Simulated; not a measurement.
# LaSi2Ru3: elastic constants, part 3 of 4

Aim: for LaSi2Ru3, relax the cell, relax to small forces and stress and compute the elastic constants.

DFT PBEsol, scalar-relativistic, plane waves, PAW. The steps go on from the part before.

## (4) A stricter relaxation, with the smearing for a metal

Response functions are second derivatives at a minimum, so forces and stress are first brought close to zero on the mesh and occupations that the response runs use.

Input file input.yaml:

```yaml
crystal:
  lattice:
    - [5.6226681647, 0.0, 0.0]
    - [-2.8113340823, 4.8693734677, 0.0]
    - [0.0, 0.0, 3.5771430207]
  atoms:
    - { symbol: La, position: [0.0, 0.0, 0.0] }
    - { symbol: Si, position: [0.3333333333, 0.6666666667, 0.0] }
    - { symbol: Si, position: [0.6666666667, 0.3333333333, 0.0] }
    - { symbol: Ru, position: [0.0, 0.5, 0.5] }
    - { symbol: Ru, position: [0.5, 0.5, 0.5] }
    - { symbol: Ru, position: [0.5, 0.0, 0.5] }
basis:
  ecutwfc: 420
kpoints:
  mp_grid: { grid: [9, 9, 10] }
hamiltonian:
  xc: pbesol
scf:
  occupations: { method: fermi_dirac, width: 0.15 }
output:
  forces: true
  stress: true
  eigenvalues: true
relax:
  adjacent_minimum: "off"
  f_tol: 0.001
  max_steps: 60
  cell: { stress_tol: 0.01 }
```

Started as:

```sh
dft run input.yaml --threads 2 --pin off --max-ram 5120MiB --backend cpu --events-out ev --progress --plain --runs-dir out
```

Standard output:

```text
Warning: RAYON_NUM_THREADS=2 ignored (pool sized by the plan → 2); use --threads N
band count auto-derived: 42 (N_el = 67.0; filled up to band 34; 41 by the electrons, moments and atoms)
Engine: dft, x86_64-unknown-linux-gnu
Pseudopotentials: kind: paw
Pseudopotential: La, paw, valence charge 11, recommended cutoff 420 eV (normal), La.paw
Pseudopotential: Si, paw, valence charge 4, recommended cutoff 420 eV (normal), Si.paw
Pseudopotential: Ru, paw, valence charge 16, recommended cutoff 420 eV (normal), Ru.paw
Functional definition: PBEsol
  exchange = pbesol_x
  correlation = pbesol_c
Crystal: 6 atoms, lattice volume = 97.938 Å³
Basis set: ecut = 420 eV, 1919 PW (Γ), exchange–correlation on 80×80×48 points (8 copies of the dense FFT grid, shifted against one another)
Bands: 42, of which v1, the nominal top of the filled ones, is band 34 counted from 1 (33 counted from 0)
Symmetry: 24 space group operations
Space group: P6/mmm (ITA 191), of the structure as read, at distance tolerance 4.6e-5 Å
k-points: 72 of 810
Non-local potential: La, projectors of the file, l = 0: 3, l = 1: 2, l = 2: 2, l = 3: 3
Non-local potential: Si, projectors of the file, l = 0: 2, l = 1: 2, l = 2: 2
Non-local potential: Ru, projectors of the file, l = 0: 3, l = 1: 2, l = 2: 2, l = 3: 1
PAW form: soft (Blöchl's): semilocal exchange-correlation on the pseudo side does not see the compensation charge
PAW frozen core: La, regenerated for the run's functional, and the local potential with it (the file was generated under x = pbe(κ = 0.804, μ = 0.2195149727645171), c = pbe(β = 0.06672455060314922))
PAW frozen core: Si, regenerated for the run's functional, and the local potential with it (the file was generated under x = pbe(κ = 0.804, μ = 0.2195149727645171), c = pbe(β = 0.06672455060314922))
PAW frozen core: Ru, regenerated for the run's functional, and the local potential with it (the file was generated under x = pbe(κ = 0.804, μ = 0.2195149727645171), c = pbe(β = 0.06672455060314922))
PAW one-centre angular grid: La, 590 points (default); XC on 64 Gauss nodes
PAW one-centre angular grid: Si, 110 points (default); XC on 64 Gauss nodes
PAW one-centre angular grid: Ru, 590 points (default); XC on 64 Gauss nodes
Initial density: superposition of atomic densities (neutral atoms: chi_scale 0, normalization atom), corrected by the library's trained network
Initial wavefunctions: pseudopotential atomic-orbital guess
Functional: x = pbesol(κ = 0.804, μ = 0.12345679012345678), c = pbesol(β = 0.046)
SCF iter   1: F=—  HF=-24857.859273 eV  |F-HF|=—  |Δ(HF+E_count)|=         —  Δρ=8.54e-3  dr2=8.12e-2  ethr=1.77e-3  ⟨swp⟩=4.9  Hψ=10332  notcnv=0
preconditioner: auto → Kerker (q_TF=auto, 2.561 Å⁻¹)  [metal: Δε(μ)=0.008 eV  Ē_g=7.091 eV  σ=0.150 eV  W_gap=0.01  n_scr=26 (ndim 8)  ℏωp=24.0 eV  f_vac=0.000  D(μ)=5.06/eV (n_scr^D=44)]
SCF iter   2: F=—  HF=-24857.847734 eV  |F-HF|=—  |Δ(HF+E_count)|=   1.15e-2  Δρ=3.26e-3  dr2=1.23e-2  ethr=1.21e-4  ⟨swp⟩=1.3  Hψ=3703  notcnv=0
SCF iter   3: F=—  HF=-24857.845854 eV  |F-HF|=—  |Δ(HF+E_count)|=   1.88e-3  Δρ=8.54e-4  dr2=4.45e-4  ethr=1.83e-5  ⟨swp⟩=2.1  Hψ=5069  notcnv=0
SCF iter   4: F=—  HF=-24857.845789 eV  |F-HF|=—  |Δ(HF+E_count)|=   6.45e-5  Δρ=2.71e-4  dr2=9.38e-5  ethr=6.65e-7  ⟨swp⟩=2.5  Hψ=5644  notcnv=0
SCF iter   5: F=—  HF=-24857.845867 eV  |F-HF|=—  |Δ(HF+E_count)|=   7.75e-5  Δρ=4.18e-5  dr2=1.35e-6  ethr=1.40e-7  ⟨swp⟩=2.3  Hψ=4287  notcnv=0
SCF iter   6: F=—  HF=-24857.845867 eV  |F-HF|=—  |Δ(HF+E_count)|=   1.06e-7  Δρ=1.01e-5  dr2=1.07e-7  ethr=1.49e-10  ⟨swp⟩=8.0  Hψ=14845  notcnv=0
SCF iter   7: F=-24857.845867 eV  HF=-24857.845867 eV  |F-HF|=7.19e-9  |Δ(HF+E_count)|=  2.15e-10  Δρ=3.46e-6  dr2=1.31e-8  ethr=1.49e-10  ⟨swp⟩=4.1  Hψ=10041  notcnv=0
SCF 1 converged in 7 iterations: F = -24857.845867 eV  dr2 = 1.31e-8
relax step   1: F+E_penalty+E_count = -24857.84586706 eV  Δ(F+E_penalty+E_count) = +0.000e0 eV  max|allowed force component| = 1.388e-16 eV/Å  Δτ_max = 0.0000 Å  P = +0.410 GPa  Ω = 97.938 Å³  (7 SCF iters, dr2 threshold 1.00e-7 eV, accepted)
Crystal: 6 atoms, lattice volume = 98.165 Å³
Initial density: handed on by an earlier stage of this run
Initial wavefunctions: those handed on with the density
iter 1 solved again at ethr=4.39e-7 eV; its pass at ethr=3.10e-3 eV (dr2=2.94e-4 eV) is discarded
SCF iter   1: F=—  HF=-24857.846230 eV  |F-HF|=—  |Δ(HF+E_count)|=         —  Δρ=4.37e-4  dr2=3.22e-4  ethr=4.39e-7  ⟨swp⟩=2.1  Hψ=14614  notcnv=0
preconditioner: auto → Kerker (q_TF=auto, 2.560 Å⁻¹)  [metal: Δε(μ)=0.003 eV  Ē_g=7.108 eV  σ=0.150 eV  W_gap=0.01  n_scr=26 (ndim 8)  ℏωp=24.0 eV  f_vac=0.000  D(μ)=4.98/eV (n_scr^D=44)]
SCF iter   2: F=—  HF=-24857.846279 eV  |F-HF|=—  |Δ(HF+E_count)|=   4.93e-5  Δρ=1.79e-4  dr2=4.55e-5  ethr=4.39e-7  ⟨swp⟩=1.3  Hψ=3117  notcnv=0
SCF iter   3: F=—  HF=-24857.846271 eV  |F-HF|=—  |Δ(HF+E_count)|=   8.03e-6  Δρ=4.03e-5  dr2=2.35e-6  ethr=6.79e-8  ⟨swp⟩=1.6  Hψ=3452  notcnv=0
iter 4 did not close the SCF: its close was put off for the readings that it lacked (scf_convergence_deferred on its scf_iter line)
SCF iter   4: F=-24857.846271 eV  HF=-24857.846271 eV  |F-HF|=3.93e-8  |Δ(HF+E_count)|=   4.08e-7  Δρ=9.05e-6  dr2=6.94e-8  ethr=3.51e-9  ⟨swp⟩=2.0  Hψ=5129  notcnv=0
iter 5 did not close the SCF: its close was put off for the readings that it lacked (scf_convergence_deferred on its scf_iter line)
SCF iter   5: F=-24857.846271 eV  HF=-24857.846271 eV  |F-HF|=4.44e-9  |Δ(HF+E_count)|=   2.00e-8  Δρ=1.99e-6  dr2=6.79e-9  ethr=1.04e-10  ⟨swp⟩=2.3  Hψ=5451  notcnv=0
SCF iter   6: F=-24857.846271 eV  HF=-24857.846271 eV  |F-HF|=1.60e-10  |Δ(HF+E_count)|=  8.51e-10  Δρ=4.22e-7  dr2=2.94e-10  ethr=1.01e-11  ⟨swp⟩=2.1  Hψ=7862  notcnv=0
SCF 2 converged in 6 iterations: F = -24857.846271 eV  dr2 = 2.94e-10
relax step   2: F+E_penalty+E_count = -24857.84627078 eV  Δ(F+E_penalty+E_count) = -4.037e-4 eV  max|allowed force component| = 1.480e-16 eV/Å  Δτ_max = 0.0000 Å  P = -0.036 GPa  Ω = 98.165 Å³  energy of the carried Pulay correction = -4.712e-5 eV  (6 SCF iters, dr2 threshold 6.00e-7 eV, accepted)
Crystal: 6 atoms, lattice volume = 98.141 Å³
iter 1 solved again at ethr=2.18e-7 eV; its pass at ethr=3.10e-3 eV (dr2=1.46e-4 eV) is discarded
SCF iter   1: F=—  HF=-24857.846349 eV  |F-HF|=—  |Δ(HF+E_count)|=         —  Δρ=3.72e-4  dr2=7.30e-5  ethr=2.18e-7  ⟨swp⟩=2.6  Hψ=14785  notcnv=0
preconditioner: auto → Kerker (q_TF=auto, 2.560 Å⁻¹)  [metal: Δε(μ)=0.012 eV  Ē_g=7.106 eV  σ=0.150 eV  W_gap=0.02  n_scr=26 (ndim 8)  ℏωp=24.0 eV  f_vac=0.000  D(μ)=5.01/eV (n_scr^D=44)]
SCF iter   2: F=—  HF=-24857.846426 eV  |F-HF|=—  |Δ(HF+E_count)|=   7.75e-5  Δρ=1.58e-4  dr2=1.20e-5  ethr=1.09e-7  ⟨swp⟩=1.2  Hψ=3077  notcnv=0
SCF iter   3: F=—  HF=-24857.846421 eV  |F-HF|=—  |Δ(HF+E_count)|=   5.14e-6  Δρ=3.46e-5  dr2=7.24e-7  ethr=1.80e-8  ⟨swp⟩=2.0  Hψ=4032  notcnv=0
SCF iter   4: F=—  HF=-24857.846421 eV  |F-HF|=—  |Δ(HF+E_count)|=   1.32e-7  Δρ=6.97e-6  dr2=4.86e-8  ethr=1.08e-9  ⟨swp⟩=2.1  Hψ=4776  notcnv=0
iter 5 did not close the SCF: its close was put off for the readings that it lacked (scf_convergence_deferred on its scf_iter line)
SCF iter   5: F=-24857.846421 eV  HF=-24857.846421 eV  |F-HF|=1.30e-9  |Δ(HF+E_count)|=   9.22e-9  Δρ=1.84e-6  dr2=3.52e-9  ethr=7.25e-11  ⟨swp⟩=2.4  Hψ=4764  notcnv=0
SCF iter   6: F=-24857.846421 eV  HF=-24857.846421 eV  |F-HF|=8.73e-11  |Δ(HF+E_count)|=  6.33e-10  Δρ=4.20e-7  dr2=2.29e-10  ethr=5.26e-12  ⟨swp⟩=2.7  Hψ=9888  notcnv=0
SCF 3 converged in 6 iterations: F = -24857.846421 eV  dr2 = 2.29e-10
relax step   3: F+E_penalty+E_count = -24857.84642087 eV  Δ(F+E_penalty+E_count) = -1.501e-4 eV  max|allowed force component| = 1.388e-16 eV/Å  Δτ_max = 0.0000 Å  P = -0.014 GPa  Ω = 98.141 Å³  energy of the carried Pulay correction = -4.220e-5 eV  (6 SCF iters, dr2 threshold 4.54e-8 eV, accepted)
Crystal: 6 atoms, lattice volume = 98.132 Å³
iter 1 solved again at ethr=7.29e-9 eV; its pass at ethr=3.10e-3 eV (dr2=4.88e-6 eV) is discarded
SCF iter   1: F=—  HF=-24857.846339 eV  |F-HF|=—  |Δ(HF+E_count)|=         —  Δρ=6.35e-5  dr2=2.88e-6  ethr=7.29e-9  ⟨swp⟩=2.5  Hψ=14565  notcnv=0
preconditioner: auto → Kerker (q_TF=auto, 2.560 Å⁻¹)  [metal: Δε(μ)=0.014 eV  Ē_g=7.107 eV  σ=0.150 eV  W_gap=0.02  n_scr=26 (ndim 8)  ℏωp=24.0 eV  f_vac=0.000  D(μ)=5.01/eV (n_scr^D=44)]
SCF iter   2: F=—  HF=-24857.846426 eV  |F-HF|=—  |Δ(HF+E_count)|=   8.73e-5  Δρ=2.62e-5  dr2=4.17e-7  ethr=4.29e-9  ⟨swp⟩=1.5  Hψ=3603  notcnv=0
SCF iter   3: F=—  HF=-24857.846426 eV  |F-HF|=—  |Δ(HF+E_count)|=   8.96e-8  Δρ=6.13e-6  dr2=2.48e-8  ethr=6.22e-10  ⟨swp⟩=2.0  Hψ=3974  notcnv=0
iter 4 did not close the SCF: its close was put off for the readings that it lacked (scf_convergence_deferred on its scf_iter line)
SCF iter   4: F=-24857.846426 eV  HF=-24857.846426 eV  |F-HF|=8.33e-10  |Δ(HF+E_count)|=   4.35e-9  Δρ=1.27e-6  dr2=1.53e-9  ethr=3.71e-11  ⟨swp⟩=2.1  Hψ=4845  notcnv=0
iter 5 did not close the SCF: its close was put off for the readings that it lacked (scf_convergence_deferred on its scf_iter line)
SCF iter   5: F=-24857.846426 eV  HF=-24857.846426 eV  |F-HF|=5.82e-11  |Δ(HF+E_count)|=  2.80e-10  Δρ=3.47e-7  dr2=1.24e-10  ethr=2.28e-12  ⟨swp⟩=2.4  Hψ=4955  notcnv=0
SCF iter   6: F=-24857.846426 eV  HF=-24857.846426 eV  |F-HF|=3.64e-12  |Δ(HF+E_count)|=  2.91e-11  Δρ=7.62e-8  dr2=6.86e-12  ethr=1.00e-12  ⟨swp⟩=2.7  Hψ=8878  notcnv=0
SCF 4 converged in 6 iterations: F = -24857.846426 eV  dr2 = 6.86e-12
relax step   4: F+E_penalty+E_count = -24857.84642583 eV  Δ(F+E_penalty+E_count) = -4.961e-6 eV  max|allowed force component| = 7.556e-17 eV/Å  Δτ_max = 0.0000 Å  P = +0.000 GPa  Ω = 98.132 Å³  energy of the carried Pulay correction = -4.031e-5 eV  (6 SCF iters, dr2 threshold 1.60e-9 eV, accepted)
Initial wavefunctions: pseudopotential atomic-orbital guess (no wavefunctions were taken with the density)
iter 1 solved again at ethr=3.74e-7 eV; its pass at ethr=3.10e-3 eV (dr2=2.51e-4 eV) is discarded
SCF iter   1: F=—  HF=-24857.846373 eV  |F-HF|=—  |Δ(HF+E_count)|=         —  Δρ=4.29e-6  dr2=2.50e-9  ethr=3.74e-7  ⟨swp⟩=3.4  Hψ=19496  notcnv=0
eigensolver tolerance schedule: the retry pair's looser diagonalisation over-reported the residual by 100381.43 of it (diagonalisation noise at an unbounded share of the residual, at the tolerance the schedule requests for it); recorded, not acted on — ethr = c·dr2/N_el stays at c = 1.0e-1
SCF iter   2: F=—  HF=-24857.846461 eV  |F-HF|=—  |Δ(HF+E_count)|=   8.79e-5  Δρ=2.76e-6  dr2=1.18e-9  ethr=3.73e-12  ⟨swp⟩=4.0  Hψ=8522  notcnv=0
SCF iter   3: F=—  HF=-24857.846461 eV  |F-HF|=—  |Δ(HF+E_count)|=  2.91e-10  Δρ=7.34e-7  dr2=8.86e-11  ethr=1.76e-12  ⟨swp⟩=2.2  Hψ=5456  notcnv=0
SCF iter   4: F=—  HF=-24857.846461 eV  |F-HF|=—  |Δ(HF+E_count)|=  6.55e-11  Δρ=1.19e-7  dr2=5.04e-12  ethr=1.00e-12  ⟨swp⟩=1.0  Hψ=3024  notcnv=0
iter 5 did not close the SCF: its close was put off for the readings that it lacked (scf_convergence_deferred on its scf_iter line)
SCF iter   5: F=-24857.846461 eV  HF=-24857.846461 eV  |F-HF|=3.64e-12  |Δ(HF+E_count)|=  3.64e-12  Δρ=4.58e-8  dr2=7.59e-13  ethr=1.00e-12  ⟨swp⟩=1.0  Hψ=3024  notcnv=0
iter 6 did not close the SCF: its close was put off for the readings that it lacked (scf_convergence_deferred on its scf_iter line)
SCF iter   6: F=-24857.846461 eV  HF=-24857.846461 eV  |F-HF|=1.09e-11  |Δ(HF+E_count)|=  1.09e-11  Δρ=2.42e-8  dr2=1.89e-13  ethr=1.00e-12  ⟨swp⟩=1.0  Hψ=3024  notcnv=0
iter 7 did not close the SCF: its close was put off for the readings that it lacked (scf_convergence_deferred on its scf_iter line)
SCF iter   7: F=-24857.846461 eV  HF=-24857.846461 eV  |F-HF|=3.64e-12  |Δ(HF+E_count)|=    0.00e0  Δρ=1.14e-8  dr2=4.58e-14  ethr=1.00e-12  ⟨swp⟩=1.0  Hψ=3024  notcnv=0
iter 8 did not close the SCF: its close was put off for the readings that it lacked (scf_convergence_deferred on its scf_iter line)
SCF iter   8: F=-24857.846461 eV  HF=-24857.846461 eV  |F-HF|=0.00e0  |Δ(HF+E_count)|=  7.28e-12  Δρ=3.37e-9  dr2=3.23e-15  ethr=1.00e-12  ⟨swp⟩=1.0  Hψ=3024  notcnv=0
SCF iter   9: F=-24857.846461 eV  HF=-24857.846461 eV  |F-HF|=0.00e0  |Δ(HF+E_count)|=    0.00e0  Δρ=1.18e-9  dr2=4.86e-16  ethr=1.00e-12  ⟨swp⟩=3.6  Hψ=9077  notcnv=0
SCF 5 converged in 9 iterations: F = -24857.846461 eV  dr2 = 4.86e-16
relax step   5: F+E_penalty+E_count = -24857.84646079 eV  Δ(F+E_penalty+E_count) = -3.495e-5 eV  max|allowed force component| = 7.401e-17 eV/Å  Δτ_max = 0.0000 Å  P = -0.000 GPa  Ω = 98.132 Å³  stress off target by 1.87e-4 GPa  SCF on the basis re-selected at this cell (its energy is not comparable with the rows above)  (9 SCF iters)
basis re-selected at this cell: Δ(F+E_penalty+E_count) = -3.495e-5 eV, ΔP = -0.000 GPa vs the last step (what re-selecting the basis moved, of the pressure what is left beyond the Pulay correction that the steps carried, after the strain that the cell walked since its last selection, with what the two solves' SCF thresholds leave and, on support functions, any second-order correction that the steps lacked; it is no measure of the basis error at this ecutwfc). This SCF's stress stands 1.87e-4 GPa from its target on what of the cell is left free (relax.cell.stress_tol is 1.00e-2 GPa) and its largest allowed force component is 7.40e-17 eV/Å (relax.f_tol is 1.00e-3 eV/Å): within both
SCF converged after 9 iterations
Free energy (F): -24857.846461 eV
Harris-Foulkes:  -24857.846461 eV  (|F-HF|=0.00e0)
Internal energy: -24857.475749 eV  (E = F + TS)
E sigma→0 (E₀):  -24857.661105 eV
Entropy (-TS):   -0.370712 eV (-61.785 meV/atom)
Fermi energy:    16.417400 eV
--- Per-component energies (eV) ---
  E_band       = -356.333731
  E_kinetic    = 1832.281334
  E_local      = -5867.621029  (includes V_loc(G=0)·N_el)
  E_nonlocal   = 1187.954124
  E_hartree    = 2098.678880
  E_xc         = -821.934872
  E_vxc        = -964.516348  (∫ρ·V_xc dr)
  E_paw        = -16528.067668  (= ΣΔE_a)
  E_vpaw       = -741.789056  (= ΣTr[D̂ρ^β])
  E_aug_tail   = -0.000514  (compensation charges beyond the density's cutoff)
  E_ewald      = -6759.758522
  E_core_change = 0.992519  (= ΣΔE_core)
  E_smearing   = -0.370712  (= −TS)
  E_closure    = -0.000000  (closes the sum)
  Σ components = -24857.846461   (vs F -24857.846461, Δ=0.00e0)
--- Forces (eV/Å), atoms counted from 1 ---
  atom   1  La    -0.00000000     0.00000000     0.00000000
  atom   2  Si    -0.00000000    -0.00000000    -0.00000000
  atom   3  Si     0.00000000     0.00000000     0.00000000
  atom   4  Ru     0.00000000     0.00000000     0.00000000
  atom   5  Ru     0.00000000    -0.00000000     0.00000000
  atom   6  Ru     0.00000000     0.00000000     0.00000000
  max |Σ_I F_I| component: 9.25e-18 eV/Å
--- Stress (GPa, compression-positive) ---
       -0.000077       0.000000       0.000000
        0.000000      -0.000077      -0.000000
       -0.000000      -0.000000      -0.000187
  P = ⅓ Tr σ = -0.0001 GPa (-0.001 kbar)
--- Band table (eV; the first three rows and the last of 72) ---
  k-point 0: bands = ["-55.6035", "-55.5501", "-55.5501", "-26.1842", "-25.7775", "-25.7775", "-25.7125", "-25.6483", "-25.6483", "-25.3906", "-25.3906", "-25.2562", "-15.3205", "0.8232", "0.8232", "1.4189", "5.8391", "9.9584", "10.7187", "10.7187", "11.1121", "11.5674", "12.9755", "13.2716", "13.2716", "13.9317", "13.9317", "15.9395", "15.9395", "16.0839", "16.0839", "16.4928", "16.5476", "16.5476", "16.8614", "18.2895", "18.3542", "18.9936", "18.9936", "19.3473", "19.3473", "19.3822"]
  k-point 1: bands = ["-55.6033", "-55.5500", "-55.5500", "-26.1835", "-25.7773", "-25.7773", "-25.7162", "-25.6511", "-25.6511", "-25.3904", "-25.3904", "-25.2560", "-15.3099", "0.8324", "0.8324", "1.2965", "5.9758", "9.4924", "10.8677", "10.8677", "11.5032", "11.6874", "13.1346", "13.3086", "13.3086", "13.7512", "13.7512", "15.8549", "15.8549", "16.0965", "16.0965", "16.4218", "16.5875", "16.7375", "16.7375", "18.2910", "18.5270", "19.0007", "19.0007", "19.1069", "19.1069", "19.4221"]
  k-point 2: bands = ["-55.6029", "-55.5498", "-55.5498", "-26.1818", "-25.7768", "-25.7768", "-25.7256", "-25.6584", "-25.6584", "-25.3897", "-25.3897", "-25.2556", "-15.2819", "0.8565", "0.8565", "0.9923", "6.3735", "8.8413", "11.2623", "11.2989", "11.2989", "12.6482", "13.3773", "13.3773", "13.4090", "13.4090", "13.5173", "15.7108", "15.7108", "16.0193", "16.1293", "16.1293", "16.2484", "16.9112", "16.9112", "18.2950", "18.5206", "18.5206", "18.8803", "19.1127", "19.1127", "19.5150"]
  k-point 71: bands = ["-55.5756", "-55.5756", "-55.5491", "-25.9627", "-25.9627", "-25.7306", "-25.7138", "-25.7138", "-25.6776", "-25.4354", "-25.3386", "-25.3386", "-15.2087", "0.3279", "0.9100", "0.9100", "8.3083", "8.3083", "11.2363", "11.2363", "11.9742", "13.2509", "13.2509", "13.6865", "13.6865", "13.7491", "13.7641", "15.3511", "15.3511", "15.5169", "15.5169", "15.6946", "15.6946", "15.8720", "16.2002", "16.4574", "17.6503", "19.2771", "19.2953", "19.2953", "19.3262", "19.6451"]
--- Relaxed structure (4 steps of the walk, 4 accepted, 1 SCFs on fresh bases) ---
  F+E_penalty+E_count = -24857.84646079 eV   max|allowed force component| = 7.401e-17 eV/Å   (the final SCF, on the basis selected at the relaxed cell)
  cell:  # Å, volume = 98.1322 Å³
    - [5.6186587110374955, -2.8846921642301803e-11, -6.533247102248737e-46]
    - [-2.809329355493766, 4.865901178967624, 1.1020341862978511e-34]
    - [-3.1137585881932215e-35, 8.095772329302374e-35, 3.589347289880547]
  atoms:
    - { symbol: La, position: [3.5684663849460515e-36, -6.124193548350271e-36, -1.4354894747365127e-36] }
    - { symbol: Si, position: [0.33333333333333337, 0.6666666666666667, 6.718485076914464e-36] }
    - { symbol: Si, position: [0.6666666666666669, 0.3333333333333333, -1.9678419239711156e-36] }
    - { symbol: Ru, position: [-1.3885322330678766e-36, 0.5, 0.5] }
    - { symbol: Ru, position: [0.5, 0.5, 0.5] }
    - { symbol: Ru, position: [0.5, 4.0389677515427523e-28, 0.5] }
```

Wall time 92 s (2 threads of AMD EPYC (Zen 3), shared host); peak memory 0.59 GiB.

Relaxation path:

```
step  E - E(step 1) (eV/cell)  largest force component (eV/Å)  pressure (GPa)  volume (Å³)
   1                   0.0000                          0.0000            0.41        97.94
   2                  -0.0004                          0.0000           -0.04        98.16
   3                  -0.0006                          0.0000           -0.01        98.14
   4                  -0.0006                          0.0000            0.00        98.13
   5                  -0.0006                          0.0000            0.00        98.13
```

Step 1 is the start. Step 5 repeats the geometry before it on a plane-wave basis chosen anew for that cell, so its energy need not be comparable with the rows above.

|  | before | after | change |
| --- | --- | --- | --- |
| a (Å) | 5.623 | 5.619 | -0.1 % |
| b (Å) | 5.623 | 5.619 | -0.1 % |
| c (Å) | 3.577 | 3.589 | +0.3 % |
| volume (Å³/atom) | 16.32 | 16.36 | +0.2 % |
| shortest distance (Å) | 2.415 | 2.419 | +0.2 % |
| space group (0.01 Å) | P6/mmm | P6/mmm | same |

Forces and stress were held to the start's 24 operations: a distortion of lower symmetry was not tested.

[end of part 3 of 4]
